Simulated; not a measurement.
**HfCrN: one candidate of a structure search**

Aim: relax a trial structure of HfCrN and see where it ends.

Program: an electronic-structure code. Level of theory: DFT PBE, scalar-relativistic, plane waves, PAW. These are calculated values, not measurements.

## Step 1: The starting structure

Symmetry: P4/mmm, No. 123, tetragonal system. The conventional cell has a = 3.364 Å, b = 3.364 Å, c = 3.434 Å, α = 90.00°, β = 90.00°, γ = 90.00°. Around Hf (site symmetry 4/mmm) lie 4 N at 2.38 Å. Cr (site symmetry 4/mmm) has 2 N at 1.72 Å as nearest neighbours. Around N (site symmetry 4/mmm) lie 2 Cr at 1.72 Å and 4 Hf at 2.38 Å.

Coordinates:

```cif
data_structure
_symmetry_space_group_name_H-M 'P4/mmm'
_symmetry_Int_Tables_number 123
_cell_length_a 3.3644
_cell_length_b 3.3644
_cell_length_c 3.4336
_cell_angle_alpha 90.000
_cell_angle_beta 90.000
_cell_angle_gamma 90.000
_cell_volume 38.87
loop_
_atom_site_label
_atom_site_type_symbol
_atom_site_symmetry_multiplicity
_atom_site_Wyckoff_symbol
_atom_site_fract_x
_atom_site_fract_y
_atom_site_fract_z
_atom_site_occupancy
Hf1 Hf 1 a 0.00000 0.00000 0.00000 1
Cr1 Cr 1 d 0.50000 0.50000 0.50000 1
N1 N 1 c 0.50000 0.50000 0.00000 1
```

A structure generator made this guess: species swapped into a database cell of HoCoC (P4/mmm, No. 123), with Hf on the Ho sites, Cr on the Co sites and N on the C sites. Its size is a rough estimate.

## Step 2: Probe: one point on a coarse mesh

Input file input.yaml:

```yaml
crystal:
  lattice:
    - [3.36443442, 0.0, 0.0]
    - [0.0, 3.36443442, 0.0]
    - [0.0, 0.0, 3.43361101]
  atoms:
    - { symbol: Hf, position: [0.0, 0.0, 0.0] }
    - { symbol: Cr, position: [0.5, 0.5, 0.5], spin: 3.0 }
    - { symbol: "N", position: [0.5, 0.5, 0.0] }
basis:
  ecutwfc: 420
kpoints:
  mp_grid: { grid: [6, 6, 6] }
hamiltonian:
  xc: pbe
scf:
  occupations: { method: gaussian, width: 0.1 }
  lower_state_search: "off"
output:
  forces: true
  stress: true
  eigenvalues: true
  populations: true
magnetization:
  spin_polarized: true
```

Started as:

```bash
$ dft run input.yaml --threads 1 --pin off --max-ram 2560MiB --backend cpu --events-out ev --progress --plain --runs-dir out
```

Output, cut to the lines that bear on the results:

```text
Warning: RAYON_NUM_THREADS=1 ignored (pool sized by the plan → 1); use --threads N
[...]
Pseudopotentials: kind: paw
Pseudopotential: Hf, paw, valence charge 26, recommended cutoff 420 eV (normal), Hf.paw
Pseudopotential: Cr, paw, valence charge 14, recommended cutoff 420 eV (normal), Cr.paw
Pseudopotential: N, paw, valence charge 5, recommended cutoff 420 eV (normal), N.paw
Functional definition: PBE
[...]
Crystal: 3 atoms, lattice volume = 38.866 Å³
Basis set: ecut = 420 eV, 747 PW (Γ), exchange–correlation on 48×48×48 points (8 copies of the dense FFT grid, shifted against one another)
Bands: 29, of which v1, the nominal top of the filled ones, is band 23 counted from 1 (22 counted from 0)
Symmetry: 16 space group operations
[...]
Free energy (F): -19484.912907 eV
[...]
E sigma→0 (E₀):  -19484.907122 eV
Entropy (-TS):   -0.011570 eV (-3.857 meV/atom)
Fermi energy:    19.344242 eV
[...]
--- Forces (eV/Å), atoms counted from 1 ---
  atom   1  Hf     0.00000000     0.00000000     0.00000000
  atom   2  Cr     0.00000000     0.00000000     0.00000000
  atom   3  N      0.00000000    -0.00000000     0.00000000
[...]
--- Stress (GPa, compression-positive) ---
      -13.715037       0.000000       0.000000
        0.000000     -13.715037       0.000000
        0.000000       0.000000      59.028170
  P = ⅓ Tr σ = 10.5327 GPa (105.327 kbar)
--- Band table (eV; the first three rows and the last of 80) ---
[...]
--- Löwdin populations: 3 sites ---
  site symbol       q [e]    m [muB]
     0     Hf     25.4768    -0.0288
     1     Cr     13.7419     0.2421
     2      N      5.6047     0.0044
  spilling = 0.003924 (of n_electrons = 45.000000)
```

Run time: 25 s. Hardware: 1 thread of AMD EPYC (Zen 3), shared host; peak memory 0.41 GiB.

Per atom:

```tsv
atom	moment in the atom's sphere (μB)	Löwdin electrons
Hf1	-0.01	25.48
Cr2	0.17	13.74
N3	0.00	5.60
```

The Löwdin counts miss 0.18 of the 45 electrons, which the atomic orbitals do not span, so they are no charges.

The probe gives pressure 10.5 GPa, largest force 0.00 eV/Å, gap on this mesh none (metal). A cheap, loose relaxation comes first.

## Step 3: A loose first relaxation

input.yaml, as its differences from that of step 2:

```diff
@@ -25 +25,6 @@
   spin_polarized: true
+relax:
+  adjacent_minimum: "off"
+  f_tol: 0.04
+  max_steps: 70
+  cell: { stress_tol: 0.4 }
```

Started as:

```bash
$ dft run input.yaml --threads 1 --pin off --max-ram 2560MiB --backend cpu --events-out ev --progress --plain --runs-dir out
```

Output:

```text
Warning: RAYON_NUM_THREADS=1 ignored (pool sized by the plan → 1); use --threads N
Engine: dft, x86_64-unknown-linux-gnu
[... 5 set-up lines as earlier in the session ...]
  parameter kappa = 0.804
  parameter beta = 0.06672455060314922
  exchange = pbe_x(kappa = kappa, mu = beta*pi^2/3)
  correlation = pbe_c(beta = beta)
Crystal: 3 atoms, lattice volume = 38.866 Å³
Basis set: ecut = 420 eV, 747 PW (Γ), exchange–correlation on 48×48×48 points (8 copies of the dense FFT grid, shifted against one another)
Bands: 29, of which v1, the nominal top of the filled ones, is band 23 counted from 1 (22 counted from 0)
[... 1 set-up line as earlier in the session ...]
Space group: P4/mmm (ITA 123), of the structure as read, at distance tolerance 3.4e-5 Å
Magnetic group: BNS 123.339 (UNI 999), of the structure as read, at distance tolerance 3.4e-5 Å
k-points: 40 of 216
Non-local potential: Hf, projectors of the file, l = 0: 3, l = 1: 2, l = 2: 2, l = 3: 3
Non-local potential: Cr, projectors of the file, l = 0: 3, l = 1: 2, l = 2: 3, l = 3: 1
Non-local potential: N, projectors of the file, l = 0: 2, l = 1: 2, l = 2: 1
PAW form: soft (Blöchl's): semilocal exchange-correlation on the pseudo side does not see the compensation charge
PAW one-centre angular grid: Hf, 590 points (default); XC on 64 Gauss nodes
PAW one-centre angular grid: Cr, 590 points (default); XC on 64 Gauss nodes
PAW one-centre angular grid: N, 110 points (default); XC on 64 Gauss nodes
Initial density: superposition of atomic densities (chi_scale 0.1, normalization cell, long waves kept (reshape's long-wave potential 0.00 eV rms))
Starting moments: Σ|m| = 3 μB on 1 of 3 sites
Initial wavefunctions: pseudopotential atomic-orbital guess
Functional: x = pbe(κ = 0.804, μ = 0.2195149727645171), c = pbe(β = 0.06672455060314922)
SCF iter   1: F=—  HF=-19492.813319 eV  |F-HF|=—  |Δ(HF+E_count)|=         —  Δρ=2.87e-1 (↑2.87e-1 ↓9.20e-2)  dr2=7.01e1  dr2_m=4.57e0  M=0.313 μB ∫|m|=0.657 μB  β_m=0.30  ethr=3.10e-3  ⟨swp⟩=4.0  Hψ=7633  notcnv=0
preconditioner: auto → Kerker (q_TF=auto, 2.796 Å⁻¹)  [metal: Δε(μ)=0.020 eV  Ē_g=17.802 eV  σ=0.100 eV  W_gap=0.11  n_scr=18 (ndim 8)  ℏωp=35.2 eV  f_vac=0.000  D(μ)=2.47/eV (n_scr^D=26)]
spin=Collinear: Kerker preconditioning applied to the charge; magnetization (m = ρ↑ − ρ↓) channel mixes plain (no charge-response kernel on spin).
SCF iter   2: F=—  HF=-19484.768818 eV  |F-HF|=—  |Δ(HF+E_count)|=    8.04e0  Δρ=5.31e-2 (↑4.09e-2 ↓5.31e-2)  dr2=5.49e-1  dr2_m=4.83e-1  M=1.608 μB ∫|m|=2.143 μB  β_m=0.30  ethr=3.10e-3  ⟨swp⟩=3.8  Hψ=5802  notcnv=0  defer=106
SCF iter   3: F=—  HF=-19484.667223 eV  |F-HF|=—  |Δ(HF+E_count)|=   1.02e-1  Δρ=4.55e-2 (↑4.55e-2 ↓3.63e-2)  dr2=5.14e-1  dr2_m=4.61e-1  M=1.442 μB ∫|m|=1.921 μB  β_m=0.30  ethr=1.22e-3  ⟨swp⟩=2.6  Hψ=4911  notcnv=0  defer=99
Mixer restart at iter 3: flushing history
spin-set hold released at iteration 3 (the charge has settled, or the pull on large starting moments outlasts its swing): the magnetisation degrees of freedom join the quasi-Newton model from the next iteration; the mixer history was flushed
SCF iter   4: F=—  HF=-19484.681862 eV  |F-HF|=—  |Δ(HF+E_count)|=   1.46e-2  Δρ=3.31e-2 (↑3.22e-2 ↓3.31e-2)  dr2=2.03e-1  dr2_m=3.03e-1  M=1.345 μB ∫|m|=1.835 μB  β_m=0.65  ethr=1.14e-3  ⟨swp⟩=2.3  Hψ=2764  notcnv=0  defer=96
SCF iter   5: F=—  HF=-19484.933167 eV  |F-HF|=—  |Δ(HF+E_count)|=   2.51e-1  Δρ=4.08e-2 (↑4.08e-2 ↓5.54e-3)  dr2=6.90e-1  dr2_m=1.49e-1  M=0.938 μB ∫|m|=1.335 μB  β_m=0.58  ethr=4.50e-4  ⟨swp⟩=3.0  Hψ=4709  notcnv=0  defer=96
SCF iter   6: F=—  HF=-19484.904110 eV  |F-HF|=—  |Δ(HF+E_count)|=   2.91e-2  Δρ=1.84e-2 (↑5.68e-3 ↓1.84e-2)  dr2=1.82e-1  dr2_m=3.66e-2  M=0.815 μB ∫|m|=1.190 μB  β_m=0.74  ethr=4.50e-4  ⟨swp⟩=2.2  Hψ=4956  notcnv=0  defer=106
SCF iter   7: F=—  HF=-19484.918384 eV  |F-HF|=—  |Δ(HF+E_count)|=   1.43e-2  Δρ=8.80e-3 (↑8.80e-3 ↓4.95e-3)  dr2=7.35e-2  dr2_m=2.24e-3  M=0.610 μB ∫|m|=0.828 μB  β_m=0.72  ethr=4.04e-4  ⟨swp⟩=2.3  Hψ=3915  notcnv=0  defer=106
SCF iter   8: F=—  HF=-19484.915425 eV  |F-HF|=—  |Δ(HF+E_count)|=   2.96e-3  Δρ=7.26e-3 (↑7.26e-3 ↓3.66e-3)  dr2=4.78e-2  dr2_m=1.42e-3  M=0.596 μB ∫|m|=0.789 μB  β_m=0.69  ethr=1.63e-4  ⟨swp⟩=2.0  Hψ=3418  notcnv=0  defer=106
SCF iter   9: F=—  HF=-19484.910026 eV  |F-HF|=—  |Δ(HF+E_count)|=   5.40e-3  Δρ=3.14e-3 (↑3.14e-3 ↓7.67e-4)  dr2=3.21e-3  dr2_m=1.14e-3  M=0.607 μB ∫|m|=0.794 μB  β_m=0.85  ethr=1.06e-4  ⟨swp⟩=2.1  Hψ=2752  notcnv=0  defer=106
SCF iter  10: F=—  HF=-19484.910786 eV  |F-HF|=—  |Δ(HF+E_count)|=   7.60e-4  Δρ=1.16e-3 (↑9.82e-4 ↓1.16e-3)  dr2=8.20e-5  dr2_m=3.80e-4  M=0.569 μB ∫|m|=0.728 μB  β_m=0.92  ethr=7.14e-6  ⟨swp⟩=2.2  Hψ=2875  notcnv=0  defer=106
SCF iter  11: F=—  HF=-19484.911271 eV  |F-HF|=—  |Δ(HF+E_count)|=   4.85e-4  Δρ=7.78e-4 (↑4.00e-4 ↓7.78e-4)  dr2=1.07e-4  dr2_m=1.09e-4  M=0.530 μB ∫|m|=0.669 μB  β_m=0.96  ethr=1.82e-7  ⟨swp⟩=2.5  Hψ=4243  notcnv=0  defer=106
SCF iter  12: F=—  HF=-19484.911528 eV  |F-HF|=—  |Δ(HF+E_count)|=   2.57e-4  Δρ=4.85e-4 (↑4.85e-4 ↓3.14e-4)  dr2=3.60e-5  dr2_m=4.74e-5  M=0.483 μB ∫|m|=0.605 μB  β_m=0.98  ethr=1.82e-7  ⟨swp⟩=2.6  Hψ=4147  notcnv=0  defer=106
SCF iter  13: F=—  HF=-19484.912480 eV  |F-HF|=—  |Δ(HF+E_count)|=   9.53e-4  Δρ=3.38e-4 (↑3.38e-4 ↓1.86e-4)  dr2=1.59e-5  dr2_m=2.32e-5  M=0.434 μB ∫|m|=0.543 μB  β_m=0.93  ethr=7.99e-8  ⟨swp⟩=2.8  Hψ=4278  notcnv=0  defer=106
SCF iter  14: F=—  HF=-19484.912616 eV  |F-HF|=—  |Δ(HF+E_count)|=   1.35e-4  Δρ=2.63e-4 (↑2.34e-4 ↓2.63e-4)  dr2=3.71e-6  dr2_m=2.11e-5  M=0.377 μB ∫|m|=0.471 μB  β_m=0.46  ethr=3.54e-8  ⟨swp⟩=3.0  Hψ=4505  notcnv=0  defer=107
SCF iter  15: F=—  HF=-19484.912746 eV  |F-HF|=—  |Δ(HF+E_count)|=   1.30e-4  Δρ=2.57e-4 (↑2.55e-4 ↓2.57e-4)  dr2=4.52e-6  dr2_m=2.18e-5  M=0.319 μB ∫|m|=0.397 μB  β_m=1.00  ethr=8.25e-9  ⟨swp⟩=3.0  Hψ=4608  notcnv=0  defer=110
SCF iter  16: F=—  HF=-19484.912833 eV  |F-HF|=—  |Δ(HF+E_count)|=   8.70e-5  Δρ=3.25e-4 (↑1.82e-4 ↓3.25e-4)  dr2=1.35e-5  dr2_m=1.86e-5  M=0.265 μB ∫|m|=0.328 μB  β_m=1.00  ethr=8.25e-9  ⟨swp⟩=3.0  Hψ=4661  notcnv=0  defer=111
SCF iter  17: F=—  HF=-19484.912764 eV  |F-HF|=—  |Δ(HF+E_count)|=   6.96e-5  Δρ=4.32e-4 (↑1.48e-4 ↓4.32e-4)  dr2=3.78e-5  dr2_m=2.48e-5  M=0.315 μB ∫|m|=0.395 μB  β_m=0.80  ethr=8.25e-9  ⟨swp⟩=3.0  Hψ=4694  notcnv=0  defer=111
SCF iter  18: F=—  HF=-19484.912841 eV  |F-HF|=—  |Δ(HF+E_count)|=   7.74e-5  Δρ=2.09e-4 (↑2.03e-4 ↓2.09e-4)  dr2=2.18e-6  dr2_m=1.36e-5  M=0.279 μB ∫|m|=0.349 μB  β_m=0.09  ethr=8.25e-9  ⟨swp⟩=3.0  Hψ=4591  notcnv=0  defer=111
SCF iter  19: F=—  HF=-19484.912881 eV  |F-HF|=—  |Δ(HF+E_count)|=   3.99e-5  Δρ=1.39e-4 (↑1.39e-4 ↓1.26e-4)  dr2=4.17e-7  dr2_m=5.92e-6  M=0.254 μB ∫|m|=0.318 μB  β_m=0.26  ethr=4.85e-9  ⟨swp⟩=3.0  Hψ=4437  notcnv=0  defer=111
SCF iter  20: F=—  HF=-19484.912845 eV  |F-HF|=—  |Δ(HF+E_count)|=   3.63e-5  Δρ=4.64e-4 (↑2.47e-4 ↓4.64e-4)  dr2=1.62e-5  dr2_m=3.83e-5  M=0.191 μB ∫|m|=0.235 μB  β_m=0.46  ethr=9.27e-10  ⟨swp⟩=4.0  Hψ=6152  notcnv=0  defer=111
SCF iter  21: F=—  HF=-19484.912900 eV  |F-HF|=—  |Δ(HF+E_count)|=   5.49e-5  Δρ=1.50e-4 (↑7.94e-5 ↓1.50e-4)  dr2=2.18e-6  dr2_m=3.99e-6  M=0.208 μB ∫|m|=0.259 μB  β_m=0.73  ethr=9.27e-10  ⟨swp⟩=3.0  Hψ=4617  notcnv=0  defer=113
SCF iter  22: F=—  HF=-19484.912905 eV  |F-HF|=—  |Δ(HF+E_count)|=   4.92e-6  Δρ=7.63e-5 (↑5.03e-5 ↓7.63e-5)  dr2=7.57e-7  dr2_m=1.19e-6  M=0.208 μB ∫|m|=0.258 μB  β_m=0.87  ethr=9.27e-10  ⟨swp⟩=2.1  Hψ=4059  notcnv=0  defer=113
SCF iter  23: F=—  HF=-19484.912907 eV  |F-HF|=—  |Δ(HF+E_count)|=   2.36e-6  Δρ=1.18e-5 (↑7.80e-6 ↓1.18e-5)  dr2=1.89e-7  dr2_m=2.73e-9  M=0.215 μB ∫|m|=0.268 μB  β_m=0.77  ethr=9.27e-10  ⟨swp⟩=3.0  Hψ=4319  notcnv=0  defer=113
SCF iter  24: F=—  HF=-19484.912907 eV  |F-HF|=—  |Δ(HF+E_count)|=   2.61e-7  Δρ=2.22e-5 (↑1.43e-5 ↓2.22e-5)  dr2=3.39e-8  dr2_m=1.00e-7  M=0.219 μB ∫|m|=0.274 μB  β_m=0.87  ethr=2.22e-10  ⟨swp⟩=9.2  Hψ=10564  notcnv=0
iter 25 did not close the SCF: its close was put off for a magnetic moment that had not settled (scf_convergence_deferred on its scf_iter line)
SCF iter  25: F=-19484.912907 eV  HF=-19484.912907 eV  |F-HF|=2.63e-9  |Δ(HF+E_count)|=   2.37e-7  Δρ=1.87e-6 (↑1.74e-6 ↓1.87e-6)  dr2=4.07e-9  dr2_m=3.99e-10  M=0.217 μB ∫|m|=0.270 μB  β_m=0.94  ethr=7.53e-11  ⟨swp⟩=5.1  Hψ=9053  notcnv=0
iter 26 did not close the SCF: its close was put off for a magnetic moment that had not settled (scf_convergence_deferred on its scf_iter line)
SCF iter  26: F=-19484.912907 eV  HF=-19484.912907 eV  |F-HF|=2.80e-9  |Δ(HF+E_count)|=  2.55e-10  Δρ=1.59e-6 (↑1.59e-6 ↓6.72e-7)  dr2=1.91e-9  dr2_m=1.94e-10  M=0.217 μB ∫|m|=0.270 μB  β_m=0.76  ethr=9.04e-12  ⟨swp⟩=1.2  Hψ=6597  notcnv=0
SCF iter  27: F=-19484.912907 eV  HF=-19484.912907 eV  |F-HF|=1.67e-10  |Δ(HF+E_count)|=  1.16e-10  Δρ=4.12e-7 (↑3.55e-7 ↓4.12e-7)  dr2=8.71e-11  dr2_m=2.71e-11  M=0.217 μB ∫|m|=0.270 μB  ethr=4.24e-12  ⟨swp⟩=1.1  Hψ=6672  notcnv=0
SCF 1 converged in 27 iterations: F = -19484.912907 eV  dr2 = 8.71e-11
relax step   1: F+E_penalty+E_count = -19484.91290695 eV  Δ(F+E_penalty+E_count) = +0.000e0 eV  max|allowed force component| = 3.839e-28 eV/Å  Δτ_max = 0.0000 Å  P = +10.533 GPa  Ω = 38.866 Å³  (27 SCF iters, dr2 threshold 1.00e-7 eV, accepted)
[... from here on, the SCF cycles and remarks between the steps are left out ...]
relax step   2: F+E_penalty+E_count = -19485.48786206 eV  Δ(F+E_penalty+E_count) = -5.750e-1 eV  max|allowed force component| = 3.735e-28 eV/Å  Δτ_max = 0.0000 Å  P = +15.489 GPa  Ω = 36.522 Å³  energy of the carried Pulay correction = +4.268e-3 eV  (13 SCF iters, dr2 threshold 3.00e-7 eV, accepted)
relax step   3: F+E_penalty+E_count = -19485.65055664 eV  Δ(F+E_penalty+E_count) = -1.627e-1 eV  max|allowed force component| = 8.809e-30 eV/Å  Δτ_max = 0.0000 Å  P = -2.483 GPa  Ω = 38.876 Å³  energy of the carried Pulay correction = +2.819e-4 eV  (12 SCF iters, dr2 threshold 3.00e-7 eV, accepted)
relax step   4: F+E_penalty+E_count = -19485.66416609 eV  Δ(F+E_penalty+E_count) = -1.361e-2 eV  max|allowed force component| = 3.813e-30 eV/Å  Δτ_max = 0.0000 Å  P = +0.686 GPa  Ω = 38.217 Å³  energy of the carried Pulay correction = +1.437e-3 eV  (10 SCF iters, dr2 threshold 3.00e-7 eV, accepted)
relax step   5: F+E_penalty+E_count = -19485.66423225 eV  Δ(F+E_penalty+E_count) = -6.616e-5 eV  max|allowed force component| = 2.156e-29 eV/Å  Δτ_max = 0.0000 Å  P = +0.093 GPa  Ω = 38.316 Å³  energy of the carried Pulay correction = +1.268e-3 eV  (8 SCF iters, dr2 threshold 3.00e-7 eV, accepted)
relax step   6: F+E_penalty+E_count = -19485.67151260 eV  Δ(F+E_penalty+E_count) = -7.280e-3 eV  max|allowed force component| = 1.052e-30 eV/Å  Δτ_max = 0.0000 Å  P = +0.434 GPa  Ω = 38.316 Å³  stress off target by 1.29e0 GPa  SCF on the basis re-selected at this cell (its energy is not comparable with the rows above)  (7 SCF iters)
relax step   7: F+E_penalty+E_count = -19485.67181181 eV  Δ(F+E_penalty+E_count) = -2.992e-4 eV  max|allowed force component| = 2.097e-29 eV/Å  Δτ_max = 0.0000 Å  P = +0.028 GPa  Ω = 38.374 Å³  energy of the carried Pulay correction = -1.165e-4 eV  (8 SCF iters, dr2 threshold 3.00e-7 eV, accepted)
relax step   8: F+E_penalty+E_count = -19485.67187796 eV  Δ(F+E_penalty+E_count) = -6.615e-5 eV  max|allowed force component| = 8.940e-30 eV/Å  Δτ_max = 0.0000 Å  P = +0.034 GPa  Ω = 38.374 Å³  stress off target by 1.59e-1 GPa  SCF on the basis re-selected at this cell (its energy is not comparable with the rows above)  (4 SCF iters)
basis re-selected at this cell: Δ(F+E_penalty+E_count) = -6.615e-5 eV, ΔP = +0.006 GPa vs the last step (what re-selecting the basis moved, of the pressure what is left beyond the Pulay correction that the steps carried, after the strain that the cell walked since its last selection, with what the two solves' SCF thresholds leave and, on support functions, any second-order correction that the steps lacked; it is no measure of the basis error at this ecutwfc). This SCF's stress stands 1.59e-1 GPa from its target on what of the cell is left free (relax.cell.stress_tol is 4.00e-1 GPa) and its largest allowed force component is 8.94e-30 eV/Å (relax.f_tol is 4.00e-2 eV/Å): within both
SCF converged after 4 iterations
Magnetization: 0.9544 μB (22.9772 up, 22.0228 down)
Absolute magnetization: 1.1461 μB (∫|ρ↑−ρ↓|, with the PAW one-centre terms)
Spin contamination: 0.0329 ħ² per cell (⟨S²⟩ above its minimum at these occupations)
Per-site moments (μB) at R_I (Å): [(-0.030082652969804047, 0.9327117576847677), (0.8083690630443435, 0.7740213934993387), (-0.013466801201308476, 0.7740213934993387)]
Free energy (F): -19485.671878 eV
Harris-Foulkes:  -19485.671878 eV  (|F-HF|=1.17e-9)
Internal energy: -19485.662536 eV  (E = F + TS)
E sigma→0 (E₀):  -19485.667207 eV
Entropy (-TS):   -0.009342 eV (-3.114 meV/atom)
Fermi energy:    19.588473 eV
--- Per-component energies (eV) ---
  E_band       = -78.153801
  E_kinetic    = 898.069729
  E_local      = -6493.595478  (includes V_loc(G=0)·N_el)
  E_nonlocal   = -1119.177265
  E_hartree    = 2996.376027
  E_xc         = -500.216647
  E_vxc        = -521.497291  (∫ρ·V_xc dr)
  E_paw        = -8249.778780  (= ΣΔE_a)
  E_vpaw       = 1165.293732  (= ΣTr[D̂ρ^β])
  E_aug_tail   = 0.000463  (compensation charges beyond the density's cutoff)
  E_ewald      = -7017.340585
  E_smearing   = -0.009342  (= −TS)
  E_closure    = 0.000000  (closes the sum)
  Σ components = -19485.671878   (vs F -19485.671878, Δ=0.00e0)
--- Forces (eV/Å), atoms counted from 1 ---
  atom   1  Hf    -0.00000000    -0.00000000     0.00000000
  atom   2  Cr     0.00000000     0.00000000     0.00000000
  atom   3  N      0.00000000     0.00000000     0.00000000
  max |Σ_I F_I| component: 1.42e-29 eV/Å
--- Stress (GPa, compression-positive) ---
       -0.028878       0.000000       0.000000
        0.000000      -0.028878       0.000000
        0.000000       0.000000       0.159123
  P = ⅓ Tr σ = 0.0338 GPa (0.338 kbar)
--- Band table (eV; the first three rows and the last of 80) ---
  k-point 0 ↑: bands = ["-52.6248", "-42.5810", "-24.2084", "-23.8783", "-23.8783", "-11.2185", "-11.2185", "-11.0963", "2.4809", "7.4079", "7.4079", "7.4895", "7.5093", "7.5134", "7.5283", "7.5283", "14.3527", "15.4678", "16.2740", "16.2740", "16.2863", "18.3164", "18.3164", "19.1483", "20.1218", "20.7901", "23.3903", "23.9988", "23.9988"]
[... 3 lines left out ...]
--- Relaxed structure (6 steps of the walk, 6 accepted, 2 SCFs on fresh bases) ---
  F+E_penalty+E_count = -19485.67187796 eV   max|allowed force component| = 8.940e-30 eV/Å   (the final SCF, on the basis selected at the relaxed cell)
  cell:  # Å, volume = 38.3739 Å³
    - [3.1977057394003547, -3.467146232003004e-34, 0.0]
    - [-3.467146232003004e-34, 3.1977057394003547, 0.0]
    - [0.0, 0.0, 3.7528309987846726]
  atoms:
    - { symbol: Hf, position: [5.505089372353486e-33, 6.1164573428637735e-34, 0.0] }
    - { symbol: Cr, position: [0.5, 0.5, 0.5] }
    - { symbol: N, position: [0.5, 0.5, 0.0] }
--- Löwdin populations: 3 sites ---
  site symbol       q [e]    m [muB]
     0     Hf     25.5098    -0.1065
     1     Cr     13.6688     1.0822
     2      N      5.6342    -0.0186
  spilling = 0.004159 (of n_electrons = 45.000000)
```

Wall time 99 s (1 thread of AMD EPYC (Zen 3), shared host); peak memory 0.42 GiB.

The steps of the relaxation:

| step | E - E(step 1) (eV/cell) | largest force component (eV/Å) | pressure (GPa) | volume (Å³) |
| --- | --- | --- | --- | --- |
| 1 | 0.0000 | 0.0000 | 10.53 | 38.87 |
| 2 | -0.5750 | 0.0000 | 15.49 | 36.52 |
| 3 | -0.7376 | 0.0000 | -2.48 | 38.88 |
| 4 | -0.7513 | 0.0000 | 0.69 | 38.22 |
| 5 | -0.7513 | 0.0000 | 0.09 | 38.32 |
| 6 | -0.7586 | 0.0000 | 0.43 | 38.32 |
| 7 | -0.7589 | 0.0000 | 0.03 | 38.37 |
| 8 | -0.7590 | 0.0000 | 0.03 | 38.37 |

Step 1 is the start. Steps 6, 8 each repeat the geometry before them on a plane-wave basis chosen anew, so the energy can jump there without any move.

|  | before | after | change |
| --- | --- | --- | --- |
| a (Å) | 3.364 | 3.198 | -5.0 % |
| b (Å) | 3.364 | 3.198 | -5.0 % |
| c (Å) | 3.434 | 3.753 | +9.3 % |
| volume (Å³/atom) | 12.96 | 12.79 | -1.3 % |
| shortest distance (Å) | 1.717 | 1.876 | +9.3 % |
| space group (0.01 Å) | P4/mmm | P4/mmm | same |

Forces and stress were held to the start's 16 operations: a distortion of lower symmetry was not tested.

By site:

```tsv
atom	moment in the atom's sphere (μB)	Löwdin electrons
Hf1	-0.03	25.51
Cr2	0.81	13.67
N3	-0.01	5.63
```

The Löwdin counts miss 0.19 of the 45 electrons, which the atomic orbitals do not span, so they are no charges.

(Part 1 of 2 ends here.)
